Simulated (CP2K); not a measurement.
# AlBW in CP2K: the effect of functional

AlBW:

```
CELL_PARAMETERS angstrom
7.13485 0.00000 0.00000
-6.41653 3.11998 0.00000
0.00000 0.00000 3.10200
ATOMIC_POSITIONS crystal
Al 0.69731 0.30326 0.24143
Al 0.30022 0.70046 0.75080
B 0.54296 0.46964 0.25695
B 0.46237 0.53641 0.75409
W 0.07641 0.89570 0.76144
W 0.92074 0.09454 0.23528
```

The cell isn't the ideal one: all atoms moved at random.

Alike in all runs:

| Item | Value |
| --- | --- |
| Program | CP2K 2026.2 |
| Task | single point |
| Potentials or basis | POTENTIAL_UZH Al GTH-PBE-q3, B GTH-PBE-q3, W GTH-PBE-q14; DZVP-MOLOPT-PBE-GTH basis |
| Density cutoff | 9184 eV |
| k mesh | 9 × 9 × 9 |
| Occupations | fermi-dirac, width 0.05 eV |
| Spin | no spin polarisation |

```csv
functional,pressure (GPa),largest force (eV/Å)
PBE,4.7,1.31
LDA,?,?
PBEsol,1.7,1.20
WC,2.5,1.23
AM05,0.8,1.15
HLE16,-45.0,2.21
```

Task: What does the run with functional LDA give?

Result: Pressure 0.5 GPa; largest force 1.17 eV/Å.

Caveats: the basis of atomic orbitals isn't converged, which shifts pressures, moduli and gaps; the potentials were made for another functional, which shifts forces and pressure (some runs); forces of over 1 eV/Å show positions far from the minimum, so gaps and moduli don't describe the material at rest (some runs); the potentials were made for a functional far from this one (some runs); the cell as given lies far from equilibrium (some runs).

Wall time of the runs with 6 atoms in the input: AM05 single point, 5.5 min; HLE16 single point, 5.5 min; PBE single point, 6.4 min; WC single point, 6.5 min; LDA single point, 7.3 min; PBEsol single point, 7.7 min. They ran on 2 MPI ranks of AMD EPYC 7R43 (Zen 3). Launch command: `OMP_NUM_THREADS=1 mpirun -n 2 cp2k.psmp -i albw_scf.inp -o albw_scf.out`. This isn't a like-for-like benchmark. The hosts were shared with other jobs, which can slow a run.
